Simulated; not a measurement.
# BaIn4: candidate structures

Aim: relax 2 candidate structures of BaIn4 by the same steps and rank them by energy.

Computed with an electronic-structure code (DFT PBE, scalar-relativistic, plane waves, PAW, unless a step's input says otherwise).

## (1) The system as given

It takes space group I4/mmm (No. 139, tetragonal). The conventional cell has a = 5.030 Å, b = 5.030 Å, c = 12.068 Å, α = 90.00°, β = 90.00°, γ = 90.00°. Around Ba (site symmetry 4/mmm) lie 16 In at 3.83 to 3.93 Å. Around In (site symmetry -4m2) lie 4 In at 2.98 Å. In (site symmetry 4mm) is surrounded by 5 In at 2.84 to 2.98 Å.

Structure file:

```xyz
5
Lattice="-2.5148 2.5148 6.0338 2.5148 -2.5148 6.0338 2.5148 2.5148 -6.0338" Properties=species:S:1:pos:R:3 pbc="T T T"
Ba    0.0000    0.0000    0.0000
In    0.0000    2.5148    3.0169
In    0.0000    0.0000    7.4553
In    0.0000    0.0000    4.6123
In    2.5148    0.0000    3.0169
```

This is candidate A: structure listed in a database for this formula (I4/mmm, No. 139).

## (2) Probe: one point at the start (candidate A)

Contents of input.yaml:

```yaml
crystal:
  lattice:
    - [-2.5148387134, 2.5148387134, 6.0338380089]
    - [2.5148387134, -2.5148387134, 6.0338380089]
    - [2.5148387134, 2.5148387134, -6.0338380089]
  atoms:
    - { symbol: Ba, position: [0.0, 0.0, 0.0] }
    - { symbol: In, position: [0.75, 0.25, 0.5] }
    - { symbol: In, position: [0.61779408, 0.61779408, 0.0] }
    - { symbol: In, position: [0.38220592, 0.38220592, 0.0] }
    - { symbol: In, position: [0.25, 0.75, 0.5] }
basis:
  ecutwfc: 420
kpoints:
  mp_grid: { grid: [6, 6, 6] }
hamiltonian:
  xc: pbe
scf:
  occupations: { method: gaussian, width: 0.1 }
  lower_state_search: "off"
output:
  forces: true
  stress: true
  eigenvalues: true
```

The run is started by

```bash
$ dft run input.yaml --threads 1 --pin off --max-ram 2560MiB --backend cpu --events-out ev --progress --plain --runs-dir out
```

Standard output, shortened:

```text
[...]
SCF converged after 8 iterations
Free energy (F): -28342.767245 eV
[...]
E sigma→0 (E₀):  -28342.762643 eV
Entropy (-TS):   -0.009203 eV (-1.841 meV/atom)
Fermi energy:    9.585052 eV
[...]
--- Forces (eV/Å), atoms counted from 1 ---
  atom   1  Ba    -0.00000000    -0.00000000    -0.00000000
  atom   2  In     0.00000000    -0.00000000     0.00000000
  atom   3  In    -0.00000000    -0.00000000    -0.03915343
  atom   4  In     0.00000000    -0.00000000     0.03915343
  atom   5  In    -0.00000000    -0.00000000    -0.00000000
[...]
--- Stress (GPa, compression-positive) ---
        0.914393       0.000000      -0.000000
        0.000000       0.914393      -0.000000
       -0.000000      -0.000000       1.063094
  P = ⅓ Tr σ = 0.9640 GPa (9.640 kbar)
--- Band table (eV; the first three rows and the last of 30) ---
[...]
```

Run time: 18 s. Hardware: 1 thread of Intel Xeon Platinum 8259CL at 2.50GHz (Skylake/Cascade Lake), shared host; peak memory 0.55 GiB.

The probe gives pressure 1.0 GPa, largest force 0.04 eV/Å, gap on this mesh none (metal). By this gap the next run takes a mesh of 10×10×10.

## (3) The relaxation (candidate A)

Edit input.yaml of step 2 so:

```diff
@@ -14,3 +14,3 @@
 kpoints:
-  mp_grid: { grid: [6, 6, 6] }
+  mp_grid: { grid: [10, 10, 10] }
 hamiltonian:
@@ -19,3 +19,2 @@
   occupations: { method: gaussian, width: 0.1 }
-  lower_state_search: "off"
 output:
@@ -24 +23,6 @@
   eigenvalues: true
+relax:
+  adjacent_minimum: "off"
+  f_tol: 0.01
+  max_steps: 80
+  cell: { stress_tol: 0.05 }
```

The run is started by

```bash
$ dft run input.yaml --threads 1 --pin off --max-ram 2560MiB --backend cpu --events-out ev --progress --plain --runs-dir out
```

Standard output:

```text
Warning: RAYON_NUM_THREADS=1 ignored (pool sized by the plan → 1); use --threads N
Engine: dft, x86_64-unknown-linux-gnu
Pseudopotentials: kind: paw
Pseudopotential: Ba, paw, valence charge 10, recommended cutoff 420 eV (normal), Ba.paw
Pseudopotential: In, paw, valence charge 13, recommended cutoff 420 eV (normal), In.paw
Functional definition: PBE
  parameter kappa = 0.804
  parameter beta = 0.06672455060314922
  exchange = pbe_x(kappa = kappa, mu = beta*pi^2/3)
  correlation = pbe_c(beta = beta)
Crystal: 5 atoms, lattice volume = 152.642 Å³
Basis set: ecut = 420 eV, 3025 PW (Γ), exchange–correlation on 96×96×96 points (8 copies of the dense FFT grid, shifted against one another)
Bands: 38, of which v1, the nominal top of the filled ones, is band 31 counted from 1 (30 counted from 0)
Symmetry: 16 space group operations
Space group: I4/mmm (ITA 139), of the structure as read, at distance tolerance 5.3e-5 Å
k-points: 102 of 1000
Non-local potential: Ba, projectors of the file, l = 0: 3, l = 1: 2, l = 2: 2, l = 3: 2
Non-local potential: In, projectors of the file, l = 0: 2, l = 1: 2, l = 2: 2, l = 3: 2
PAW form: soft (Blöchl's): semilocal exchange-correlation on the pseudo side does not see the compensation charge
PAW one-centre angular grid: Ba, 194 points (default); XC on 64 Gauss nodes
PAW one-centre angular grid: In, 590 points (default); XC on 64 Gauss nodes
Initial density: superposition of atomic densities (neutral atoms: chi_scale 0, normalization atom), corrected by the library's trained network
Initial wavefunctions: pseudopotential atomic-orbital guess
Functional: x = pbe(κ = 0.804, μ = 0.2195149727645171), c = pbe(β = 0.06672455060314922)
SCF iter   1: F=—  HF=-28342.775916 eV  |F-HF|=—  |Δ(HF+E_count)|=         —  Δρ=1.39e-3  dr2=8.97e-3  ethr=1.77e-3  ⟨swp⟩=9.4  Hψ=18808  notcnv=0
preconditioner: auto → Kerker (q_TF=auto, 2.348 Å⁻¹)  [metal: Δε(μ)=0.017 eV  Ē_g=14.212 eV  σ=0.100 eV  W_gap=0.09  n_scr=32 (ndim 8)  ℏωp=23.3 eV  f_vac=0.000  D(μ)=1.57/eV (n_scr^D=10)]
SCF iter   2: F=—  HF=-28342.770700 eV  |F-HF|=—  |Δ(HF+E_count)|=   5.22e-3  Δρ=1.00e-3  dr2=6.67e-3  ethr=1.45e-5  ⟨swp⟩=2.0  Hψ=7285  notcnv=0  defer=2
SCF iter   3: F=—  HF=-28342.769563 eV  |F-HF|=—  |Δ(HF+E_count)|=   1.14e-3  Δρ=5.41e-4  dr2=1.88e-3  ethr=1.08e-5  ⟨swp⟩=2.2  Hψ=5019  notcnv=0  defer=2
SCF iter   4: F=—  HF=-28342.769155 eV  |F-HF|=—  |Δ(HF+E_count)|=   4.08e-4  Δρ=2.79e-4  dr2=1.16e-4  ethr=3.03e-6  ⟨swp⟩=2.0  Hψ=4384  notcnv=0  defer=2
SCF iter   5: F=—  HF=-28342.769126 eV  |F-HF|=—  |Δ(HF+E_count)|=   2.85e-5  Δρ=8.99e-5  dr2=1.87e-5  ethr=1.88e-7  ⟨swp⟩=2.0  Hψ=5799  notcnv=0  defer=2
SCF iter   6: F=—  HF=-28342.769171 eV  |F-HF|=—  |Δ(HF+E_count)|=   4.43e-5  Δρ=2.33e-5  dr2=1.67e-6  ethr=3.01e-8  ⟨swp⟩=2.0  Hψ=6733  notcnv=0  defer=2
SCF iter   7: F=—  HF=-28342.769171 eV  |F-HF|=—  |Δ(HF+E_count)|=   6.69e-8  Δρ=6.92e-6  dr2=1.62e-7  ethr=2.69e-9  ⟨swp⟩=2.9  Hψ=6860  notcnv=0  defer=2
SCF iter   8: F=-28342.769171 eV  HF=-28342.769171 eV  |F-HF|=3.44e-8  |Δ(HF+E_count)|=   2.62e-9  Δρ=4.44e-6  dr2=4.09e-8  ethr=1.61e-10  ⟨swp⟩=9.2  Hψ=18462  notcnv=0
SCF 1 converged in 8 iterations: F = -28342.769171 eV  dr2 = 4.09e-8
relax step   1: F+E_penalty+E_count = -28342.76917065 eV  Δ(F+E_penalty+E_count) = +0.000e0 eV  max|allowed force component| = 8.006e-2 eV/Å  Δτ_max = 0.0000 Å  P = +0.962 GPa  Ω = 152.642 Å³  (8 SCF iters, dr2 threshold 1.00e-7 eV, accepted)
Crystal: 5 atoms, lattice volume = 156.347 Å³
Basis set: ecut = 420 eV, 3049 PW (Γ), exchange–correlation on 96×96×96 points (8 copies of the dense FFT grid, shifted against one another)
Initial density: handed on by an earlier stage of this run
Initial wavefunctions: those handed on with the density
iter 1 solved again at ethr=7.82e-6 eV; its pass at ethr=3.10e-3 eV (dr2=4.85e-3 eV) is discarded
SCF iter   1: F=—  HF=-28342.781954 eV  |F-HF|=—  |Δ(HF+E_count)|=         —  Δρ=9.41e-4  dr2=4.85e-3  ethr=7.82e-6  ⟨swp⟩=1.0  Hψ=23162  notcnv=0
preconditioner: auto → Kerker (q_TF=auto, 2.339 Å⁻¹)  [metal: Δε(μ)=0.010 eV  Ē_g=14.197 eV  σ=0.100 eV  W_gap=0.05  n_scr=32 (ndim 8)  ℏωp=23.0 eV  f_vac=0.000  D(μ)=1.53/eV (n_scr^D=2)]
SCF iter   2: F=—  HF=-28342.781131 eV  |F-HF|=—  |Δ(HF+E_count)|=   8.22e-4  Δρ=6.14e-4  dr2=2.21e-3  ethr=7.82e-6  ⟨swp⟩=1.1  Hψ=3882  notcnv=0
SCF iter   3: F=—  HF=-28342.780539 eV  |F-HF|=—  |Δ(HF+E_count)|=   5.92e-4  Δρ=1.33e-4  dr2=1.40e-4  ethr=3.57e-6  ⟨swp⟩=2.0  Hψ=4425  notcnv=0
SCF iter   4: F=—  HF=-28342.780552 eV  |F-HF|=—  |Δ(HF+E_count)|=   1.25e-5  Δρ=6.07e-5  dr2=9.61e-6  ethr=2.25e-7  ⟨swp⟩=2.0  Hψ=4573  notcnv=0
SCF iter   5: F=-28342.780551 eV  HF=-28342.780551 eV  |F-HF|=1.02e-8  |Δ(HF+E_count)|=   7.90e-7  Δρ=1.06e-5  dr2=2.94e-7  ethr=8.06e-10  ⟨swp⟩=5.9  Hψ=21009  notcnv=0
SCF 2 converged in 5 iterations: F = -28342.780551 eV  dr2 = 2.94e-7
relax step   2: F+E_penalty+E_count = -28342.78055088 eV  Δ(F+E_penalty+E_count) = -1.138e-2 eV  max|allowed force component| = 4.588e-2 eV/Å  Δτ_max = 0.0094 Å  P = +0.078 GPa  Ω = 156.347 Å³  energy of the carried Pulay correction = -6.495e-4 eV  (5 SCF iters, dr2 threshold 5.00e-7 eV, accepted)
Crystal: 5 atoms, lattice volume = 156.790 Å³
Basis set: ecut = 420 eV, 3057 PW (Γ), exchange–correlation on 96×96×96 points (8 copies of the dense FFT grid, shifted against one another)
iter 1 solved again at ethr=1.72e-7 eV; its pass at ethr=3.10e-3 eV (dr2=1.06e-4 eV) is discarded
SCF iter   1: F=—  HF=-28342.780811 eV  |F-HF|=—  |Δ(HF+E_count)|=         —  Δρ=2.27e-4  dr2=1.23e-4  ethr=1.72e-7  ⟨swp⟩=3.0  Hψ=19807  notcnv=0
preconditioner: auto → Kerker (q_TF=auto, 2.337 Å⁻¹)  [metal: Δε(μ)=0.017 eV  Ē_g=14.159 eV  σ=0.100 eV  W_gap=0.10  n_scr=32 (ndim 8)  ℏωp=23.0 eV  f_vac=0.000  D(μ)=1.58/eV (n_scr^D=10)]
SCF iter   2: F=—  HF=-28342.780793 eV  |F-HF|=—  |Δ(HF+E_count)|=   1.85e-5  Δρ=1.31e-4  dr2=5.59e-5  ethr=1.72e-7  ⟨swp⟩=1.1  Hψ=3885  notcnv=0
SCF iter   3: F=—  HF=-28342.780780 eV  |F-HF|=—  |Δ(HF+E_count)|=   1.32e-5  Δρ=2.88e-5  dr2=6.26e-6  ethr=9.01e-8  ⟨swp⟩=2.0  Hψ=4263  notcnv=0
SCF iter   4: F=—  HF=-28342.780778 eV  |F-HF|=—  |Δ(HF+E_count)|=   1.55e-6  Δρ=1.40e-5  dr2=5.02e-7  ethr=1.01e-8  ⟨swp⟩=2.0  Hψ=4443  notcnv=0
SCF iter   5: F=-28342.780778 eV  HF=-28342.780778 eV  |F-HF|=4.07e-9  |Δ(HF+E_count)|=   6.31e-8  Δρ=3.43e-6  dr2=2.15e-8  ethr=2.12e-10  ⟨swp⟩=7.0  Hψ=17872  notcnv=0
SCF 3 converged in 5 iterations: F = -28342.780778 eV  dr2 = 2.15e-8
relax step   3: F+E_penalty+E_count = -28342.78077791 eV  Δ(F+E_penalty+E_count) = -2.270e-4 eV  max|allowed force component| = 1.212e-2 eV/Å  Δτ_max = 0.0058 Å  P = -0.007 GPa  Ω = 156.790 Å³  energy of the carried Pulay correction = -7.254e-4 eV  (5 SCF iters, dr2 threshold 1.32e-7 eV, accepted)
Crystal: 5 atoms, lattice volume = 156.745 Å³
iter 1 solved again at ethr=3.10e-9 eV; its pass at ethr=3.10e-3 eV (dr2=1.92e-6 eV) is discarded
SCF iter   1: F=—  HF=-28342.780803 eV  |F-HF|=—  |Δ(HF+E_count)|=         —  Δρ=4.27e-5  dr2=2.15e-6  ethr=3.10e-9  ⟨swp⟩=3.0  Hψ=19829  notcnv=0
preconditioner: auto → Kerker (q_TF=auto, 2.338 Å⁻¹)  [metal: Δε(μ)=0.014 eV  Ē_g=14.155 eV  σ=0.100 eV  W_gap=0.08  n_scr=32 (ndim 8)  ℏωp=23.0 eV  f_vac=0.000  D(μ)=1.58/eV (n_scr^D=10)]
SCF iter   2: F=—  HF=-28342.780803 eV  |F-HF|=—  |Δ(HF+E_count)|=   2.22e-7  Δρ=2.37e-5  dr2=9.12e-7  ethr=3.10e-9  ⟨swp⟩=1.0  Hψ=3878  notcnv=0
SCF iter   3: F=—  HF=-28342.780802 eV  |F-HF|=—  |Δ(HF+E_count)|=   1.71e-7  Δρ=3.87e-6  dr2=9.61e-8  ethr=1.47e-9  ⟨swp⟩=2.0  Hψ=4231  notcnv=0
SCF iter   4: F=—  HF=-28342.780802 eV  |F-HF|=—  |Δ(HF+E_count)|=   2.25e-8  Δρ=1.92e-6  dr2=1.25e-8  ethr=1.55e-10  ⟨swp⟩=2.0  Hψ=4324  notcnv=0
SCF iter   5: F=-28342.780802 eV  HF=-28342.780802 eV  |F-HF|=3.97e-10  |Δ(HF+E_count)|=   2.56e-9  Δρ=5.57e-7  dr2=6.47e-10  ethr=1.48e-11  ⟨swp⟩=5.1  Hψ=15561  notcnv=0
SCF 4 converged in 5 iterations: F = -28342.780802 eV  dr2 = 6.47e-10
relax step   4: F+E_penalty+E_count = -28342.78080242 eV  Δ(F+E_penalty+E_count) = -2.451e-5 eV  max|allowed force component| = 3.235e-4 eV/Å  Δτ_max = 0.0012 Å  P = +0.000 GPa  Ω = 156.745 Å³  energy of the carried Pulay correction = -7.177e-4 eV  (5 SCF iters, dr2 threshold 9.18e-9 eV, accepted)
Initial wavefunctions: pseudopotential atomic-orbital guess (no wavefunctions were taken with the density)
iter 1 solved again at ethr=1.50e-6 eV; its pass at ethr=3.10e-3 eV (dr2=9.30e-4 eV) is discarded
SCF iter   1: F=—  HF=-28342.781466 eV  |F-HF|=—  |Δ(HF+E_count)|=         —  Δρ=4.34e-5  dr2=5.89e-7  ethr=1.50e-6  ⟨swp⟩=2.2  Hψ=26594  notcnv=0
eigensolver tolerance schedule: the retry pair's looser diagonalisation over-reported the residual by 1577.74 of it (diagonalisation noise at 3.23 of the residual, at the tolerance the schedule requests for it); recorded, not acted on — ethr = c·dr2/N_el stays at c = 1.0e-1
SCF iter   2: F=—  HF=-28342.781513 eV  |F-HF|=—  |Δ(HF+E_count)|=   4.76e-5  Δρ=1.89e-5  dr2=9.98e-8  ethr=9.50e-10  ⟨swp⟩=2.9  Hψ=7294  notcnv=0
SCF iter   3: F=—  HF=-28342.781514 eV  |F-HF|=—  |Δ(HF+E_count)|=   3.87e-7  Δρ=6.16e-6  dr2=1.55e-8  ethr=1.61e-10  ⟨swp⟩=3.0  Hψ=7266  notcnv=0
SCF iter   4: F=—  HF=-28342.781514 eV  |F-HF|=—  |Δ(HF+E_count)|=   3.13e-8  Δρ=4.47e-7  dr2=2.30e-10  ethr=2.51e-11  ⟨swp⟩=3.0  Hψ=6683  notcnv=0
SCF iter   5: F=-28342.781514 eV  HF=-28342.781514 eV  |F-HF|=1.46e-11  |Δ(HF+E_count)|=  1.93e-10  Δρ=1.40e-7  dr2=1.79e-11  ethr=1.00e-12  ⟨swp⟩=6.8  Hψ=17458  notcnv=0
SCF 5 converged in 5 iterations: F = -28342.781514 eV  dr2 = 1.79e-11
relax step   5: F+E_penalty+E_count = -28342.78151363 eV  Δ(F+E_penalty+E_count) = -7.112e-4 eV  max|allowed force component| = 3.759e-4 eV/Å  Δτ_max = 0.0000 Å  P = -0.002 GPa  Ω = 156.745 Å³  stress off target by 1.64e-3 GPa  SCF on the basis re-selected at this cell (its energy is not comparable with the rows above)  (5 SCF iters)
basis re-selected at this cell: Δ(F+E_penalty+E_count) = -7.112e-4 eV, ΔP = -0.002 GPa vs the last step (what re-selecting the basis moved, of the pressure what is left beyond the Pulay correction that the steps carried, after the strain that the cell walked since its last selection, with what the two solves' SCF thresholds leave and, on support functions, any second-order correction that the steps lacked; it is no measure of the basis error at this ecutwfc). This SCF's stress stands 1.64e-3 GPa from its target on what of the cell is left free (relax.cell.stress_tol is 5.00e-2 GPa) and its largest allowed force component is 3.76e-4 eV/Å (relax.f_tol is 1.00e-2 eV/Å): within both
SCF converged after 5 iterations
Free energy (F): -28342.781514 eV
Harris-Foulkes:  -28342.781514 eV  (|F-HF|=1.46e-11)
Internal energy: -28342.773608 eV  (E = F + TS)
E sigma→0 (E₀):  -28342.777561 eV
Entropy (-TS):   -0.007906 eV (-1.581 meV/atom)
Fermi energy:    9.216111 eV
--- Per-component energies (eV) ---
  E_band       = -199.464371
  E_kinetic    = 1137.011278
  E_local      = -5409.192579  (includes V_loc(G=0)·N_el)
  E_nonlocal   = 1520.522589
  E_hartree    = 2163.446359
  E_xc         = -1030.956661
  E_vxc        = -534.774462  (∫ρ·V_xc dr)
  E_paw        = -21839.192362  (= ΣΔE_a)
  E_vpaw       = -1239.924236  (= ΣTr[D̂ρ^β])
  E_aug_tail   = 0.000101  (compensation charges beyond the density's cutoff)
  E_ewald      = -4884.412333
  E_smearing   = -0.007906  (= −TS)
  E_closure    = 0.000000  (closes the sum)
  Σ components = -28342.781514   (vs F -28342.781514, Δ=0.00e0)
--- Forces (eV/Å), atoms counted from 1 ---
  atom   1  Ba     0.00000000     0.00000000     0.00000000
  atom   2  In    -0.00000000     0.00000000     0.00000000
  atom   3  In     0.00000000    -0.00000000    -0.00037587
  atom   4  In    -0.00000000    -0.00000000     0.00037587
  atom   5  In     0.00000000    -0.00000000     0.00000000
  max |Σ_I F_I| component: 5.55e-17 eV/Å
--- Stress (GPa, compression-positive) ---
       -0.001633       0.000000       0.000000
        0.000000      -0.001633      -0.000000
        0.000000      -0.000000      -0.001641
  P = ⅓ Tr σ = -0.0016 GPa (-0.016 kbar)
--- Band table (eV; the first three rows and the last of 102) ---
  k-point 0: bands = ["-19.3409", "-5.6485", "-5.5917", "-5.5917", "-5.5778", "-5.5169", "-5.4708", "-5.4125", "-5.4125", "-5.3740", "-5.2853", "-5.2501", "-5.1987", "-5.1987", "-5.1776", "-5.1688", "-5.1590", "-5.1097", "-5.0910", "-5.0901", "-5.0901", "-4.5501", "-4.4620", "-4.4620", "0.5112", "4.7930", "5.1725", "6.4761", "7.3481", "7.3481", "9.1320", "9.7741", "9.7741", "10.6119", "11.6312", "11.9916", "12.8055", "13.1881"]
  k-point 1: bands = ["-19.3403", "-5.6523", "-5.5933", "-5.5848", "-5.5613", "-5.5248", "-5.4994", "-5.4499", "-5.3820", "-5.3336", "-5.2843", "-5.2603", "-5.2059", "-5.2028", "-5.1867", "-5.1684", "-5.1672", "-5.1427", "-5.0912", "-5.0657", "-5.0552", "-4.5490", "-4.4737", "-4.4685", "0.6435", "4.7052", "5.2129", "5.7102", "7.4079", "8.3554", "8.6694", "8.9939", "10.4178", "10.7393", "11.8808", "12.3274", "12.8213", "13.0658"]
  k-point 2: bands = ["-19.3390", "-5.6559", "-5.6019", "-5.5646", "-5.5396", "-5.5315", "-5.5274", "-5.4912", "-5.3749", "-5.3155", "-5.2748", "-5.2659", "-5.2404", "-5.2155", "-5.1769", "-5.1592", "-5.1571", "-5.1560", "-5.0894", "-5.0376", "-5.0240", "-4.5439", "-4.5018", "-4.4874", "1.0265", "4.5128", "4.8715", "5.1857", "7.5083", "8.1072", "8.1577", "9.8869", "10.9601", "11.1036", "11.4390", "11.9513", "12.6949", "13.0513"]
  k-point 101: bands = ["-19.3407", "-5.6337", "-5.5676", "-5.5418", "-5.5418", "-5.5004", "-5.4993", "-5.4993", "-5.4042", "-5.4009", "-5.3949", "-5.3151", "-5.1750", "-5.1750", "-5.1688", "-5.1634", "-5.1580", "-5.0773", "-5.0528", "-5.0528", "-5.0256", "-4.6003", "-4.4899", "-4.4899", "1.1189", "2.5750", "6.2685", "7.3285", "7.3285", "9.2456", "9.4122", "9.8919", "10.4981", "10.4981", "10.9627", "11.3176", "12.0442", "12.1811"]
--- Relaxed structure (4 steps of the walk, 4 accepted, 1 SCFs on fresh bases) ---
  F+E_penalty+E_count = -28342.78151363 eV   max|allowed force component| = 3.759e-4 eV/Å   (the final SCF, on the basis selected at the relaxed cell)
  cell:  # Å, volume = 156.7449 Å³
    - [-2.5376386977041494, 2.5376386977041494, 6.085185872493966]
    - [2.5376386977041494, -2.5376386977041494, 6.085185872493966]
    - [2.5376386977041494, 2.5376386977041494, -6.085185872493966]
  atoms:
    - { symbol: Ba, position: [-5.3906096130835265e-20, -5.3906096130835873e-20, -4.9862479969264215e-34] }
    - { symbol: In, position: [0.7500000000000001, 0.24999999999999994, 0.5000000000000001] }
    - { symbol: In, position: [0.6174010646660122, 0.6174010646660122, 1.6079355818709787e-33] }
    - { symbol: In, position: [0.3825989353339878, 0.3825989353339878, 1.5102186496378278e-33] }
    - { symbol: In, position: [0.24999999999999994, 0.7500000000000001, 0.5000000000000001] }
```

It took 3.7 min on 1 thread of Intel Xeon Platinum 8259CL at 2.50GHz (Skylake/Cascade Lake), shared host; peak memory 0.8 GiB.

The steps of the relaxation:

```
step  E - E(step 1) (eV/cell)  largest force component (eV/Å)  pressure (GPa)  volume (Å³)
   1                   0.0000                          0.0801            0.96       152.64
   2                  -0.0114                          0.0459            0.08       156.35
   3                  -0.0116                          0.0121           -0.01       156.79
   4                  -0.0116                          0.0003            0.00       156.74
   5                  -0.0123                          0.0004            0.00       156.74
```

Step 1 is the start. Step 5 repeats the geometry before it on a plane-wave basis chosen anew for that cell, so its energy need not be comparable with the rows above.

Lengths and angles in the start's conventional setting:

|  | before | after | change |
| --- | --- | --- | --- |
| a (Å) | 5.030 | 5.075 | +0.9 % |
| b (Å) | 5.030 | 5.075 | +0.9 % |
| c (Å) | 12.068 | 12.170 | +0.9 % |
| volume (Å³/atom) | 30.53 | 31.35 | +2.7 % |
| shortest distance (Å) | 2.843 | 2.858 | +0.5 % |
| space group (0.01 Å) | I4/mmm | I4/mmm | same |

The run keeps the 16 symmetry operations of the start, so it could not have lowered the symmetry.

## (4) Candidate B: SiF4 type (I-43m, No. 217)

It takes space group I-43m (No. 217, cubic). The conventional cell has a = 7.079 Å, b = 7.079 Å, c = 7.079 Å, α = 90.00°, β = 90.00°, γ = 90.00°. Around Ba (site symmetry -43m) lie 4 In at 2.11 Å. Around In (site symmetry 3m) lie 1 Ba at 2.11 Å.

```cif
data_structure
_symmetry_space_group_name_H-M 'I-43m'
_symmetry_Int_Tables_number 217
_cell_length_a 7.0788
_cell_length_b 7.0788
_cell_length_c 7.0788
_cell_angle_alpha 90.000
_cell_angle_beta 90.000
_cell_angle_gamma 90.000
_cell_volume 354.71
loop_
_atom_site_label
_atom_site_type_symbol
_atom_site_symmetry_multiplicity
_atom_site_Wyckoff_symbol
_atom_site_fract_x
_atom_site_fract_y
_atom_site_fract_z
_atom_site_occupancy
Ba1 Ba 2 a 0.00000 0.00000 0.00000 1
In1 In 8 c 0.17200 0.17200 0.17200 1
```

## (5) Probe: one point at the start (candidate B)

Contents of input.yaml:

```yaml
crystal:
  lattice:
    - [-3.5393779021, 3.5393779021, 3.5393779021]
    - [3.5393779021, -3.5393779021, 3.5393779021]
    - [3.5393779021, 3.5393779021, -3.5393779021]
  atoms:
    - { symbol: Ba, position: [0.0, 0.0, 0.0] }
    - { symbol: In, position: [0.344, 0.344, 0.344] }
    - { symbol: In, position: [0.656, 0.0, 0.0] }
    - { symbol: In, position: [0.0, 0.0, 0.656] }
    - { symbol: In, position: [0.0, 0.656, 0.0] }
basis:
  ecutwfc: 420
kpoints:
  mp_grid: { grid: [4, 4, 4] }
hamiltonian:
  xc: pbe
scf:
  occupations: { method: gaussian, width: 0.1 }
  lower_state_search: "off"
output:
  forces: true
  stress: true
  eigenvalues: true
```

The run is started by

```bash
$ dft run input.yaml --threads 1 --pin off --max-ram 2560MiB --backend cpu --events-out ev --progress --plain --runs-dir out
```

Standard output, shortened:

```text
[...]
SCF converged after 9 iterations
Free energy (F): -28313.542561 eV
[...]
E sigma→0 (E₀):  -28313.540447 eV
Entropy (-TS):   -0.004228 eV (-0.846 meV/atom)
Fermi energy:    7.166530 eV
[...]
--- Forces (eV/Å), atoms counted from 1 ---
  atom   1  Ba    -0.00000000     0.00000000    -0.00000000
  atom   2  In    11.51438631    11.51438631    11.51438631
  atom   3  In    11.51438631   -11.51438631   -11.51438631
  atom   4  In   -11.51438631   -11.51438631    11.51438631
  atom   5  In   -11.51438631    11.51438631   -11.51438631
[...]
--- Stress (GPa, compression-positive) ---
       46.770905       0.000000      -0.000000
       -0.000000      46.770905       0.000000
       -0.000000       0.000000      46.770905
  P = ⅓ Tr σ = 46.7709 GPa (467.709 kbar)
--- Band table (eV; the first three rows and the last of 8) ---
[...]
```

Run time: 10 s. Hardware: 1 thread of Intel Xeon Platinum 8259CL at 2.50GHz (Skylake/Cascade Lake), shared host; peak memory 0.43 GiB.

Read-out: pressure 46.8 GPa, largest force 19.94 eV/Å, gap on this mesh none (metal). With stress or forces this large, a rough relaxation on a coarse mesh goes ahead of the careful one.

(Part 1 of 3 ends here.)
